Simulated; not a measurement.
# CH₆O₃SeZr: single points with varied inputs

Aim: run CH₆O₃SeZr under a spread of inputs, and see what each costs and gives.

Program: an electronic-structure code, Gaussian basis. Level of theory: the settings change from run to run. These are calculated values, not measurements.

### Step 1. The relaxed structure

An earlier PBE0-D4 in a triple-zeta def2 set relaxation fixed the geometry. Zr takes a core potential in def2 sets; no spin-orbit term is included.

SMILES `C[Se][Zr]([OH])([OH])[OH]`, 12 atoms, charge 0, spin multiplicity 1.

Atoms are counted from 1 here; the program's logs count them from 0.

Bond lengths: C1–Se2 1.971 Å, C1–H7 1.089 Å, C1–H8 1.089 Å, C1–H9 1.088 Å, Se2–Zr3 2.599 Å, Zr3–O4 1.925 Å, Zr3–O5 1.919 Å, Zr3–O6 1.915 Å, O4–H10 0.953 Å, O5–H11 0.952 Å, O6–H12 0.953 Å. Angles: Se2–C1–H7 110.9°, Se2–C1–H8 106.9°, Se2–C1–H9 110.1°, H7–C1–H8 109.0°, H7–C1–H9 110.4°, H8–C1–H9 109.5°, C1–Se2–Zr3 94.2°, Se2–Zr3–O4 107.2°, Se2–Zr3–O5 108.5°, Se2–Zr3–O6 105.6°, O4–Zr3–O5 108.9°, O4–Zr3–O6 113.0°, O5–Zr3–O6 113.3°, Zr3–O4–H10 156.6°, Zr3–O5–H11 165.9°, Zr3–O6–H12 162.0°.

### Step 2. revPBE/def2-mTZVP

Options: multiplicity 3, restricted open-shell orbitals, atoms shaken by 0.15 Å, D4 dispersion.

File in.yaml:

```yaml
crystal:
  periodic: [false, false, false]
  atoms:
    - {symbol: C, position_ang: [0.259432, -2.177125, -0.314552]}
    - {symbol: Se, position_ang: [1.766272, -1.425780, -0.234435]}
    - {symbol: Zr, position_ang: [0.294673, 1.094825, 0.190182]}
    - {symbol: O, position_ang: [-1.068014, 1.115047, -1.218640]}
    - {symbol: O, position_ang: [-0.618708, 0.826978, 1.778891]}
    - {symbol: O, position_ang: [1.580951, 2.509957, 0.240351]}
    - {symbol: H, position_ang: [-0.627282, -1.666124, -0.775999]}
    - {symbol: H, position_ang: [0.118616, -3.004366, -0.786997]}
    - {symbol: H, position_ang: [-0.515195, -2.386130, 0.481353]}
    - {symbol: H, position_ang: [-1.081100, 1.820168, -2.024013]}
    - {symbol: H, position_ang: [-1.376632, 0.375234, 2.403974]}
    - {symbol: H, position_ang: [2.180646, 3.208752, 0.500938]}
basis:
  gaussian: {orbitals: def2-mTZVP}
magnetization: {spin_polarized: false, initial_magnetization: 2}
hamiltonian: {xc: {name: revPBE}, dispersion: d4}
```

On the command line:

```bash
dft run in.yaml --threads 2 --pin off --events-out ev --progress --plain --max-ram 32768MiB --backend cpu
```

What it wrote:

```text
Functional definition: revPBE
  name "revPBE"
  cite "Zhang & Yang, Phys. Rev. Lett. 80, 890 (1998) doi:10.1103/PhysRevLett.80.890"
  cite "Perdew, Burke & Ernzerhof, Phys. Rev. Lett. 77, 3865 (1996) doi:10.1103/PhysRevLett.77.3865"
  parameter kappa = 1.245
  parameter beta = 0.06672455060314922
  exchange = pbe_x(kappa = kappa, mu = beta*pi^2/3)
  correlation = pbe_c(beta = beta)
1595 factors; their error is unknown
mean field evaluation 1: about -73871.2030 eV, gradient 1.3e2 eV
mean field evaluation 2: about -73574.3110 eV, gradient 3.1e2 eV
mean field evaluation 4: about -73890.9112 eV, gradient 5.9e1 eV
mean field evaluation 8: about -73901.8179 eV, gradient 5.6e0 eV
mean field evaluation 16: about -73901.8501 eV, gradient 3.0e-1 eV
mean field evaluation 32: about -73901.8503 eV, gradient 5.4e-5 eV
mean field evaluation 64: about -73895.6486 eV, gradient 3.1e1 eV
mean field evaluation 96: about -73899.4434 eV, gradient 8.7e0 eV
mean field evaluation 128: about -73846.4831 eV, gradient 8.8e1 eV
mean field -73901.85031717 eV, -2715.8429066828 hartree, gradient 5.2e-6 eV, S^2 2.000000; 11 other end points of the search recorded, 0 dependent functions left out
reference -73901.85041814 eV, -2715.8429103935 hartree; 42, 40 occupied and 136, 138 virtual orbitals, 1595 factors
Total energy: -73902.57540964 eV, -2715.8695533394 hartree
```

Wall time 30 s (2 threads of AMD EPYC 7R13, shared host); peak memory 0.43 GiB.

### Step 3. revPBE/def2-SVPD

Options: atoms shaken by 0.15 Å, density fitting with def2-universal-jkfit, the search for lower states set to full.

File in.yaml:

```yaml
crystal:
  periodic: [false, false, false]
  atoms:
    - {symbol: C, position_ang: [-0.051801, -2.349010, -0.600735]}
    - {symbol: Se, position_ang: [1.470017, -1.392167, -0.216732]}
    - {symbol: Zr, position_ang: [0.273194, 0.880951, 0.237493]}
    - {symbol: O, position_ang: [-1.077741, 1.415552, -1.126178]}
    - {symbol: O, position_ang: [-0.546368, 0.960789, 1.785886]}
    - {symbol: O, position_ang: [1.436024, 2.521049, 0.186046]}
    - {symbol: H, position_ang: [-0.523311, -1.998367, -1.109364]}
    - {symbol: H, position_ang: [0.248179, -3.073536, -0.526919]}
    - {symbol: H, position_ang: [-0.517480, -2.199153, 0.497408]}
    - {symbol: H, position_ang: [-1.357866, 1.463357, -2.387113]}
    - {symbol: H, position_ang: [-1.506428, 0.748981, 2.471734]}
    - {symbol: H, position_ang: [2.071639, 3.251310, 0.815813]}
basis:
  gaussian: {orbitals: def2-SVPD, fitting: {mean_field: def2-universal-jkfit}}
hamiltonian: {xc: {name: revPBE}}
scf: {lower_state_search: full}
output: {forces: true}
```

The command is unchanged.

What it wrote, cut to the lines that bear on the results:

```text
Functional definition: revPBE
  name "revPBE"
  cite "Zhang & Yang, Phys. Rev. Lett. 80, 890 (1998) doi:10.1103/PhysRevLett.80.890"
  cite "Perdew, Burke & Ernzerhof, Phys. Rev. Lett. 77, 3865 (1996) doi:10.1103/PhysRevLett.77.3865"
[...]
935 factors; integrals over basis functions are off by at most 3.7e-1 eV
[...]
mean field -73881.96302334 eV, -2715.1120621146 hartree, gradient 1.5e-5 eV, S^2 0.000000; 3 other end points of the search recorded, 0 dependent functions left out
[...]
reference -73881.96311515 eV, -2715.1120654884 hartree; 41, 41 occupied and 171, 171 virtual orbitals, 935 factors
Total energy: -73881.96311515 eV, -2715.1120654884 hartree
Atom 0 at    -0.051801    -2.349010    -0.600735 Å, force     4.799593    11.467628    21.009397 eV/Å
Atom 1 at     1.470017    -1.392167    -0.216732 Å, force     3.935734     2.270304     0.092976 eV/Å
Atom 2 at     0.273194     0.880951     0.237493 Å, force     3.293282     2.167319    -6.390135 eV/Å
Atom 3 at    -1.077741     1.415552    -1.126178 Å, force    -1.326502    -0.245584    -5.492036 eV/Å
Atom 4 at    -0.546368     0.960789     1.785886 Å, force    -7.812091    -1.218646     9.012685 eV/Å
Atom 5 at     1.436024     2.521049     0.186046 Å, force     2.857590     2.459309     2.716745 eV/Å
Atom 6 at    -0.523311    -1.998367    -1.109364 Å, force   -17.674793    12.196081   -19.935085 eV/Å
Atom 7 at     0.248179    -3.073536    -0.526919 Å, force     9.207284   -25.716398     0.971887 eV/Å
Atom 8 at    -0.517480    -2.199153     0.497408 Å, force    -0.181298    -0.744445    -2.189042 eV/Å
Atom 9 at    -1.357866     1.463357    -2.387113 Å, force     1.432090    -0.290896     5.873149 eV/Å
Atom 10 at    -1.506428     0.748981     2.471734 Å, force     4.431588     1.057591    -2.968539 eV/Å
Atom 11 at     2.071639     3.251310     0.815813 Å, force    -2.962478    -3.402263    -2.702002 eV/Å
Dipole moment:    -0.582503     0.003649     0.323764 e Å
```

Wall time 11 s (2 threads of AMD EPYC 7R13, shared host); peak memory 0.44 GiB.

Largest force 29.301 eV/Å, dipole 3.20 D.

### Step 4. B3LYP/def2-TZVPD

Set apart from the defaults: D4 dispersion, high accuracy.

File in.yaml:

```yaml
crystal:
  periodic: [false, false, false]
  atoms:
    - {symbol: C, position_ang: [-0.039119, -2.291915, -0.375744]}
    - {symbol: Se, position_ang: [1.571044, -1.157399, -0.315893]}
    - {symbol: Zr, position_ang: [0.247374, 1.026744, 0.164733]}
    - {symbol: O, position_ang: [-1.003573, 1.264112, -1.278908]}
    - {symbol: O, position_ang: [-0.728887, 0.800322, 1.801368]}
    - {symbol: O, position_ang: [1.560544, 2.417607, 0.252690]}
    - {symbol: H, position_ang: [-0.808365, -1.841321, -1.001652]}
    - {symbol: H, position_ang: [0.259376, -3.243550, -0.811837]}
    - {symbol: H, position_ang: [-0.418214, -2.456084, 0.630932]}
    - {symbol: H, position_ang: [-1.330610, 1.608763, -2.104776]}
    - {symbol: H, position_ang: [-1.397723, 0.725508, 2.474598]}
    - {symbol: H, position_ang: [2.088161, 3.147213, 0.564489]}
basis:
  gaussian: {orbitals: def2-TZVPD}
hamiltonian: {xc: {name: B3LYP}, dispersion: d4}
accuracy: high
```

On the command line:

```bash
dft run in.yaml --threads 2 --pin off --events-out ev --progress --plain --max-ram 32768MiB --backend cuda --devices 0, --max-vram 18GiB
```

What it wrote, cut to the lines that bear on the results:

```text
Functional definition: B3LYP
  name "B3LYP"
  cite "Stephens, Devlin, Chabalowski & Frisch, J. Phys. Chem. 98, 11623 (1994) doi:10.1021/j100096a001"
  cite "Becke, Phys. Rev. A 38, 3098 (1988) doi:10.1103/PhysRevA.38.3098"
  cite "Lee, Yang & Parr, Phys. Rev. B 37, 785 (1988) doi:10.1103/PhysRevB.37.785"
  cite "Vosko, Wilk & Nusair, Can. J. Phys. 58, 1200 (1980) doi:10.1139/p80-159"
[...]
4998 factors; integrals over basis functions are off by at most 2.0e-8 eV
[...]
mean field -73917.68488815 eV, -2716.4248164331 hartree, gradient 1.3e-8 eV, S^2 0.000000; 0 other end points of the search recorded, 0 dependent functions left out
reference -73917.68494432 eV, -2716.4248184972 hartree; 41, 41 occupied and 267, 267 virtual orbitals, 4998 factors
Total energy: -73918.16849564 eV, -2716.4425886808 hartree
```

It took 14 s on 1 × H100 (card shared with other runs) with 2 threads of AMD EPYC 7R13, shared host; peak host memory 1.4 GiB.

### Step 5. BLYP/def2-TZVPP

in.yaml: that of step 4 with these lines changed.

```diff
@@ -16,4 +16,4 @@
 basis:
-  gaussian: {orbitals: def2-TZVPD}
-hamiltonian: {xc: {name: B3LYP}, dispersion: d4}
-accuracy: high
+  gaussian: {orbitals: def2-TZVPP}
+hamiltonian: {xc: {name: BLYP}}
+output: {forces: true}
```

The command is unchanged.

What it wrote, cut to the lines that bear on the results:

```text
Functional definition: BLYP
  name "BLYP"
  cite "Becke, Phys. Rev. A 38, 3098 (1988) doi:10.1103/PhysRevA.38.3098"
  cite "Lee, Yang & Parr, Phys. Rev. B 37, 785 (1988) doi:10.1103/PhysRevB.37.785"
[...]
1686 factors; their error is unknown
[...]
mean field -73914.97792419 eV, -2716.3253373427 hartree, gradient 6.8e-5 eV, S^2 0.000000; 0 other end points of the search recorded, 0 dependent functions left out
[...]
reference -73914.97840061 eV, -2716.3253548504 hartree; 41, 41 occupied and 271, 271 virtual orbitals, 1686 factors
Total energy: -73914.97840061 eV, -2716.3253548504 hartree
Atom 0 at    -0.039119    -2.291915    -0.375744 Å, force    -0.371641    -0.320029    -0.029045 eV/Å
Atom 1 at     1.571044    -1.157399    -0.315893 Å, force     0.748756     0.049520    -0.054624 eV/Å
Atom 2 at     0.247374     1.026744     0.164733 Å, force     0.165659    -0.136277    -0.032461 eV/Å
Atom 3 at    -1.003573     1.264112    -1.278908 Å, force    -0.317334    -0.101110    -0.124343 eV/Å
Atom 4 at    -0.728887     0.800322     1.801368 Å, force    -0.018087    -0.058125     0.295463 eV/Å
Atom 5 at     1.560544     2.417607     0.252690 Å, force     0.263160     0.135994    -0.150512 eV/Å
Atom 6 at    -0.808365    -1.841321    -1.001652 Å, force    -0.113876     0.021504    -0.068984 eV/Å
Atom 7 at     0.259376    -3.243550    -0.811837 Å, force     0.013871    -0.146944    -0.055451 eV/Å
Atom 8 at    -0.418214    -2.456084     0.630932 Å, force    -0.076069    -0.047424     0.118134 eV/Å
Atom 9 at    -1.330610     1.608763    -2.104776 Å, force    -0.199049     0.206442    -0.474493 eV/Å
Atom 10 at    -1.397723     0.725508     2.474598 Å, force    -0.393012    -0.036872     0.392794 eV/Å
Atom 11 at     2.088161     3.147213     0.564489 Å, force     0.297623     0.433322     0.183522 eV/Å
Dipole moment:    -0.450103     0.444330     0.109050 e Å
```

Wall time 12 s (1 × H100 (card shared with other runs) with 2 threads of AMD EPYC 7R13, shared host); peak host memory 0.85 GiB.

Largest force 0.752 eV/Å, dipole 3.08 D.

### Step 6. PBEsol/def2-SVP

Set apart from the defaults: high accuracy.

in.yaml: that of step 5 with these lines changed.

```diff
@@ -16,4 +16,4 @@
 basis:
-  gaussian: {orbitals: def2-TZVPP}
-hamiltonian: {xc: {name: BLYP}}
-output: {forces: true}
+  gaussian: {orbitals: def2-SVP}
+hamiltonian: {xc: {name: PBEsol}}
+accuracy: high
```

On the command line:

```bash
dft run in.yaml --threads 2 --pin off --events-out ev --progress --plain --max-ram 32768MiB --backend cpu
```

What it wrote:

```text
Functional definition: PBEsol
  name "PBEsol"
  cite "Perdew et al., Phys. Rev. Lett. 100, 136406 (2008) doi:10.1103/PhysRevLett.100.136406"
  cite "Perdew, Burke & Ernzerhof, Phys. Rev. Lett. 77, 3865 (1996) doi:10.1103/PhysRevLett.77.3865"
  parent pbesol
  exchange = pbesol_x
  correlation = pbesol_c
3294 factors; integrals over basis functions are off by at most 9.6e-9 eV
mean field evaluation 1: about -73788.7309 eV, gradient 1.1e2 eV
mean field evaluation 2: about -73618.6514 eV, gradient 2.9e2 eV
mean field evaluation 4: about -73808.1162 eV, gradient 2.8e1 eV
mean field evaluation 8: about -73810.2396 eV, gradient 7.3e-1 eV
mean field evaluation 16: about -73810.2364 eV, gradient 1.7e-3 eV
mean field -73810.23644243 eV, -2712.4761588841 hartree, gradient 4.4e-8 eV, S^2 0.000000; 0 other end points of the search recorded, 0 dependent functions left out
reference -73810.23644938 eV, -2712.4761591394 hartree; 41, 41 occupied and 108, 108 virtual orbitals, 3294 factors
Total energy: -73810.23644938 eV, -2712.4761591394 hartree
```

Wall time 9 s (2 threads of AMD EPYC 7R13, shared host); peak memory 0.63 GiB.

(Continued in part 2 of 2.)
